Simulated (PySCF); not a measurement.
# I³³⁺, I³⁴⁺: ionisation energy in even-tempered 18s12p8d4f3g, part 2 of 2

Each state of iodine is computed at each level; their differences give the ionisation energy. How far do the methods differ?

PySCF 2.14.0; even-tempered 18s12p8d4f3g, scalar relativity by spin-free X2C-1e. The scripts are equivalent inputs of a driver's runs. The steps go on from the part before.

## 3. I³⁴⁺

**UHF**

input.py reads:

```python
from pyscf import gto, scf, dft, mp, cc
mol = gto.M(atom="I 0 0 0", charge=34, spin=1, symmetry="D2h",
            basis=gto.etbs([(0, 18, 5.3, 2.5), (1, 12, 6.9, 2.5), (2, 8, 6.9, 2.5), (3, 4, 24, 2.7), (4, 3, 36, 2.7)]),
            nucmod="G")
mf = scf.UHF(mol).sfx2c1e()
mf.irrep_nelec = {'Ag': (3, 3), 'B1g': (1, 0), 'B1u': (2, 2), 'B2u': (2, 2), 'B3u': (2, 2)}
mf.kernel()
```

The program printed:

```text
damping factor = 0
level_shift factor = 0
DIIS = <class 'pyscf.scf.diis.CDIIS'>
diis_start_cycle = 1
diis_space = 10
diis_damp = 0
SCF conv_tol = 1e-09
SCF conv_tol_grad = None
number electrons alpha = 10  beta = 9
cycle= 1 E= -6242.13131975868  delta_E= -0.00851  |g|= 0.0505  |ddm|= 0.019
cycle= 2 E= -6242.13141034138  delta_E= -9.06e-05  |g|= 0.00779  |ddm|= 0.00288
cycle= 3 E= -6242.13141373721  delta_E= -3.4e-06  |g|= 0.000712  |ddm|= 0.000668
cycle= 4 E= -6242.13141376739  delta_E= -3.02e-08  |g|= 2.3e-05  |ddm|= 6.88e-05
cycle= 5 E= -6242.13141376742  delta_E= -2.91e-11  |g|= 1.26e-06  |ddm|= 1.94e-06
converged SCF energy = -6242.13141376742  <S^2> = 0.75029671  2S+1 = 2.0002967
```

It used 22 s of CPU time after the integrals (shared host).

Orbital energies by shell (radii are means over both spins):

```csv
shell,electrons,mean orbital energy (eV),spread (eV),rms radius (bohr)
1s α,1,-35105.7,0,0.0311
1s β,1,-35105.6,0,0.0311
2s α,1,-6976.0,0,0.125
2s β,1,-6969.6,0,0.125
2p α,3,-6444.2,1.435,0.111
2p β,3,-6437.9,6.197,0.111
3s α,1,-2555.7,0,0.308
3s β,1,-2548.7,0,0.308
3p α,3,-2376.4,3.495,0.304
3p β,3,-2367.4,7.819,0.304
3d α,1,-2174.5,0,0.270
```

⟨S²⟩ = 0.750, ⟨L²⟩ = 6.00.

Spin-orbit constants on these orbitals (cm⁻¹; bare nucleus, screened nucleus, mean field): 3d 61180, 49640, 49300. To first order in LS coupling the lowest level has J = 3/2 and lies 9.17 eV below the centre of the term.

Spin-orbit coupling, absent here, splits the open shell strongly.

**LDA**

input.py, as changed from the run before:

```diff
@@ -4,3 +4,3 @@
             nucmod="G")
-mf = scf.UHF(mol).sfx2c1e()
+mf = dft.UKS(mol, xc="LDA,VWN").sfx2c1e()
 mf.irrep_nelec = {'Ag': (3, 3), 'B1g': (1, 0), 'B1u': (2, 2), 'B2u': (2, 2), 'B3u': (2, 2)}
```

The program printed:

```text
damping factor = 0
level_shift factor = 0
DIIS = <class 'pyscf.scf.diis.CDIIS'>
diis_start_cycle = 1
diis_space = 10
diis_damp = 0
SCF conv_tol = 1e-09
SCF conv_tol_grad = None
number electrons alpha = 10  beta = 9
XC functionals = LDA,VWN
    P. A. M. Dirac.,  Math. Proc. Cambridge Philos. Soc. 26, 376 (1930)
    F. Bloch.,  Z. Phys. 57, 545 (1929)
    S. H. Vosko, L. Wilk, and M. Nusair.,  Can. J. Phys. 58, 1200 (1980)
cycle= 1 E= -6236.6531441575  delta_E= -0.0254  |g|= 0.0731  |ddm|= 0.0537
cycle= 2 E= -6236.65318072108  delta_E= -3.66e-05  |g|= 0.00539  |ddm|= 0.00209
cycle= 3 E= -6236.65318100544  delta_E= -2.84e-07  |g|= 0.000174  |ddm|= 0.000179
cycle= 4 E= -6236.65318100574  delta_E= -3e-10  |g|= 9.24e-06  |ddm|= 7.03e-06
converged SCF energy = -6236.65318100574  <S^2> = 0.75006529  2S+1 = 2.0000653
```

CPU time 3 s on a shared host, the integrals not counted.

**PBE**

input.py, as changed from the run before:

```diff
@@ -4,3 +4,3 @@
             nucmod="G")
-mf = dft.UKS(mol, xc="LDA,VWN").sfx2c1e()
+mf = dft.UKS(mol, xc="PBE").sfx2c1e()
 mf.irrep_nelec = {'Ag': (3, 3), 'B1g': (1, 0), 'B1u': (2, 2), 'B2u': (2, 2), 'B3u': (2, 2)}
```

The program printed:

```text
damping factor = 0
level_shift factor = 0
DIIS = <class 'pyscf.scf.diis.CDIIS'>
diis_start_cycle = 1
diis_space = 10
diis_damp = 0
SCF conv_tol = 1e-09
SCF conv_tol_grad = None
number electrons alpha = 10  beta = 9
XC functionals = PBE
    J. P. Perdew, K. Burke, and M. Ernzerhof.,  Phys. Rev. Lett. 77, 3865 (1996)
    J. P. Perdew, K. Burke, and M. Ernzerhof.,  Phys. Rev. Lett. 78, 1396 (1997)
    J. P. Perdew, K. Burke, and M. Ernzerhof.,  Phys. Rev. Lett. 77, 3865 (1996)
    J. P. Perdew, K. Burke, and M. Ernzerhof.,  Phys. Rev. Lett. 78, 1396 (1997)
cycle= 1 E= -6243.05943579201  delta_E= -0.0173  |g|= 0.0398  |ddm|= 0.0428
cycle= 2 E= -6243.0594606777  delta_E= -2.49e-05  |g|= 0.00283  |ddm|= 0.00184
cycle= 3 E= -6243.05946082313  delta_E= -1.45e-07  |g|= 7.41e-05  |ddm|= 0.00013
cycle= 4 E= -6243.0594608232  delta_E= -6.37e-11  |g|= 5.24e-06  |ddm|= 2.92e-06
converged SCF energy = -6243.0594608232  <S^2> = 0.75009609  2S+1 = 2.0000961
```

CPU time 3.7 s on a shared host, the integrals not counted.

**PBE0**

input.py, as changed from the run before:

```diff
@@ -4,3 +4,3 @@
             nucmod="G")
-mf = dft.UKS(mol, xc="PBE").sfx2c1e()
+mf = dft.UKS(mol, xc="PBE0").sfx2c1e()
 mf.irrep_nelec = {'Ag': (3, 3), 'B1g': (1, 0), 'B1u': (2, 2), 'B2u': (2, 2), 'B3u': (2, 2)}
```

The program printed:

```text
damping factor = 0
level_shift factor = 0
DIIS = <class 'pyscf.scf.diis.CDIIS'>
diis_start_cycle = 1
diis_space = 10
diis_damp = 0
SCF conv_tol = 1e-09
SCF conv_tol_grad = None
number electrons alpha = 10  beta = 9
XC functionals = PBE0
    C. Adamo and V. Barone.,  J. Chem. Phys. 110, 6158 (1999)
    M. Ernzerhof and G. E. Scuseria.,  J. Chem. Phys. 110, 5029 (1999)
cycle= 1 E= -6243.05702320266  delta_E= -0.0122  |g|= 0.0335  |ddm|= 0.0341
cycle= 2 E= -6243.05703738001  delta_E= -1.42e-05  |g|= 0.00152  |ddm|= 0.00126
cycle= 3 E= -6243.05703745123  delta_E= -7.12e-08  |g|= 0.000128  |ddm|= 9.41e-05
cycle= 4 E= -6243.05703745187  delta_E= -6.39e-10  |g|= 6.06e-06  |ddm|= 9.82e-06
converged SCF energy = -6243.05703745187  <S^2> = 0.75013371  2S+1 = 2.0001337
```

CPU time 6.7 s on a shared host, the integrals not counted.

**r2SCAN**

input.py, as changed from the run before:

```diff
@@ -4,3 +4,3 @@
             nucmod="G")
-mf = dft.UKS(mol, xc="PBE0").sfx2c1e()
+mf = dft.UKS(mol, xc="R2SCAN").sfx2c1e()
 mf.irrep_nelec = {'Ag': (3, 3), 'B1g': (1, 0), 'B1u': (2, 2), 'B2u': (2, 2), 'B3u': (2, 2)}
```

The program printed:

```text
damping factor = 0
level_shift factor = 0
DIIS = <class 'pyscf.scf.diis.CDIIS'>
diis_start_cycle = 1
diis_space = 10
diis_damp = 0
SCF conv_tol = 1e-09
SCF conv_tol_grad = None
number electrons alpha = 10  beta = 9
XC functionals = R2SCAN
    J. W. Furness, A. D. Kaplan, J. Ning, J. P. Perdew, and J. Sun.,  J. Phys. Chem. Lett. 11, 8208-8215 (2020)
    J. W. Furness, A. D. Kaplan, J. Ning, J. P. Perdew, and J. Sun.,  J. Phys. Chem. Lett. 11, 9248-9248 (2020)
    J. W. Furness, A. D. Kaplan, J. Ning, J. P. Perdew, and J. Sun.,  J. Phys. Chem. Lett. 11, 8208-8215 (2020)
    J. W. Furness, A. D. Kaplan, J. Ning, J. P. Perdew, and J. Sun.,  J. Phys. Chem. Lett. 11, 9248-9248 (2020)
cycle= 1 E= -6243.37734186701  delta_E= -0.0123  |g|= 0.0349  |ddm|= 0.0361
cycle= 2 E= -6243.37735743837  delta_E= -1.56e-05  |g|= 0.00185  |ddm|= 0.00133
cycle= 3 E= -6243.37735749615  delta_E= -5.78e-08  |g|= 9.27e-05  |ddm|= 8.07e-05
cycle= 4 E= -6243.37735749631  delta_E= -1.6e-10  |g|= 3.48e-06  |ddm|= 4.45e-06
converged SCF energy = -6243.37735749631  <S^2> = 0.75015615  2S+1 = 2.0001561
```

It used 10 s of CPU time after the integrals (shared host).

**BHandHLYP**

input.py, as changed from the run before:

```diff
@@ -4,3 +4,3 @@
             nucmod="G")
-mf = dft.UKS(mol, xc="R2SCAN").sfx2c1e()
+mf = dft.UKS(mol, xc="BHANDHLYP").sfx2c1e()
 mf.irrep_nelec = {'Ag': (3, 3), 'B1g': (1, 0), 'B1u': (2, 2), 'B2u': (2, 2), 'B3u': (2, 2)}
```

The program printed:

```text
damping factor = 0
level_shift factor = 0
DIIS = <class 'pyscf.scf.diis.CDIIS'>
diis_start_cycle = 1
diis_space = 10
diis_damp = 0
SCF conv_tol = 1e-09
SCF conv_tol_grad = None
number electrons alpha = 10  beta = 9
XC functionals = BHANDHLYP
    A. D. Becke.,  J. Chem. Phys. 98, 1372 (1993)
    Defined through Gaussian implementation.
cycle= 1 E= -6243.46831583262  delta_E= -0.00961  |g|= 0.0344  |ddm|= 0.0269
cycle= 2 E= -6243.46834183664  delta_E= -2.6e-05  |g|= 0.00272  |ddm|= 0.00173
cycle= 3 E= -6243.46834221314  delta_E= -3.77e-07  |g|= 0.000258  |ddm|= 0.000225
cycle= 4 E= -6243.4683422164  delta_E= -3.26e-09  |g|= 1.51e-05  |ddm|= 2.23e-05
cycle= 5 E= -6243.46834221641  delta_E= -4.55e-12  |g|= 6.37e-07  |ddm|= 8.73e-07
converged SCF energy = -6243.46834221641  <S^2> = 0.75018231  2S+1 = 2.0001823
```

It used 8 s of CPU time after the integrals (shared host).

**PW91**

input.py, as changed from the run before:

```diff
@@ -4,3 +4,3 @@
             nucmod="G")
-mf = dft.UKS(mol, xc="BHANDHLYP").sfx2c1e()
+mf = dft.UKS(mol, xc="PW91,PW91").sfx2c1e()
 mf.irrep_nelec = {'Ag': (3, 3), 'B1g': (1, 0), 'B1u': (2, 2), 'B2u': (2, 2), 'B3u': (2, 2)}
```

The program printed:

```text
damping factor = 0
level_shift factor = 0
DIIS = <class 'pyscf.scf.diis.CDIIS'>
diis_start_cycle = 1
diis_space = 10
diis_damp = 0
SCF conv_tol = 1e-09
SCF conv_tol_grad = None
number electrons alpha = 10  beta = 9
XC functionals = PW91,PW91
    J. P. Perdew. In P. Ziesche and H. Eschrig, editors, Proceedings of the 75. WE-Heraeus-Seminar and 21st Annual International Symposium on Electronic Structure of Solids, 11. Berlin, 1991. Akademie Verlag.
    J. P. Perdew, J. A. Chevary, S. H. Vosko, K. A. Jackson, M. R. Pederson, D. J. Singh, and C. Fiolhais.,  Phys. Rev. B 46, 6671 (1992)
    J. P. Perdew, J. A. Chevary, S. H. Vosko, K. A. Jackson, M. R. Pederson, D. J. Singh, and C. Fiolhais.,  Phys. Rev. B 48, 4978 (1993)
    J. P. Perdew. In P. Ziesche and H. Eschrig, editors, Proceedings of the 75. WE-Heraeus-Seminar and 21st Annual International Symposium on Electronic Structure of Solids, 11. Berlin, 1991. Akademie Verlag.
    J. P. Perdew, J. A. Chevary, S. H. Vosko, K. A. Jackson, M. R. Pederson, D. J. Singh, and C. Fiolhais.,  Phys. Rev. B 46, 6671 (1992)
    J. P. Perdew, J. A. Chevary, S. H. Vosko, K. A. Jackson, M. R. Pederson, D. J. Singh, and C. Fiolhais.,  Phys. Rev. B 48, 4978 (1993)
cycle= 1 E= -6243.75665819279  delta_E= -0.0182  |g|= 0.0402  |ddm|= 0.0428
cycle= 2 E= -6243.75668370714  delta_E= -2.55e-05  |g|= 0.00309  |ddm|= 0.00191
cycle= 3 E= -6243.75668386737  delta_E= -1.6e-07  |g|= 0.000125  |ddm|= 0.000141
cycle= 4 E= -6243.7566838675  delta_E= -1.26e-10  |g|= 8.36e-06  |ddm|= 4.04e-06
converged SCF energy = -6243.7566838675  <S^2> = 0.75009673  2S+1 = 2.0000967
```

CPU time 3.8 s on a shared host, the integrals not counted.

**MP2 (outer shells)**

input.py, as changed from the run before:

```diff
@@ -4,4 +4,5 @@
             nucmod="G")
-mf = dft.UKS(mol, xc="PW91,PW91").sfx2c1e()
+mf = scf.UHF(mol).sfx2c1e()
 mf.irrep_nelec = {'Ag': (3, 3), 'B1g': (1, 0), 'B1u': (2, 2), 'B2u': (2, 2), 'B3u': (2, 2)}
 mf.kernel()
+mp.UMP2(mf, frozen=5).kernel()
```

No log was kept for this step.

It used 5.5 s of CPU time after the integrals (shared host).

With 9 electrons correlated, the MP2 correlation energy is -0.45530 hartree (-0.11687 same spin, -0.33843 opposite spin); the SCS form gives -0.44507. Largest pairs of shells: 3p-3p -0.3148, 3p-3d -0.0577, 3s-3p -0.0576, 3s-3s -0.0139, 3s-3d -0.0113.

Radial density 4πr²ρ of I³⁴⁺ at UHF, without picture-change correction:

```csv
r (bohr),density,spin density
0.000388,0.629,0.000
0.000653,1.46,0.000
0.00110,3.33,0.000
0.00185,7.36,0.000
0.00311,15.5,0.000
0.00522,30.2,0.000
0.00879,50.8,0.000
0.0148,67.9,0.000
0.0249,66.1,0.003
0.0418,61.1,0.045
0.0703,83.3,0.403
0.118,60.1,2.046
0.199,36.2,4.333
0.335,29.1,2.182
0.563,1.50,0.095
0.947,0.00236,0.000
```

## 4. How the shells move

Highest occupied Hartree-Fock shell of each state: I³³⁺ 3d α at -2089.1 eV; I³⁴⁺ 3d α at -2174.5 eV.

## 5. Differences of total energies

Ionisation energy: I³³⁺ [Ar] 3d2 (3F) → I³⁴⁺ [Ar] 3d1 (2D).

```csv
method,value (eV),less the reference (eV),"CPU time, both states (s)"
UHF,2087.0,-3.3,45
LDA,2086.3,-3.9,5.9
PBE,2086.9,-3.3,7.5
PBE0,2087.3,-2.9,13
r2SCAN,2088.6,-1.7,21
BHandHLYP,2087.9,-2.4,15
PW91,2087.5,-2.7,7.6
MP2 (outer shells),2086.8,-3.5,56
SCS-MP2 (outer shells),2086.7,-3.6,56
```

Reference: 2093 ± 5 eV (theoretical estimate listed by NIST; NIST Atomic Spectra Database, ionization energies). A first-order spin-orbit estimate (lowest level to lowest level, LS coupling) adds 2.743 eV; the last energy column includes it. For this ion Breit and QED terms and the two-electron picture change, all absent here, are large against electron correlation.

Times are CPU seconds on a shared host without the integrals; correlated rows include their Hartree-Fock run, whose time holds the symmetry-adapted start and any spin-orbit constants, while functionals begin from orbitals already made.

## 6. Results

This closing draws on all 2 parts.

| quantity | value |
| --- | --- |
| ionisation energy, I³³⁺ | UHF 2087.0, MP2 (outer shells) 2086.8 eV; reference 2093 ± 5 |

The methods span 2.296 eV, from LDA (2086.3) to r2SCAN (2088.6). The reference is uncertain or not like for like (spin-orbit coupling or other relativistic terms), so no ranking of close methods is drawn. All values hold for this basis alone; no basis-set limit was taken.
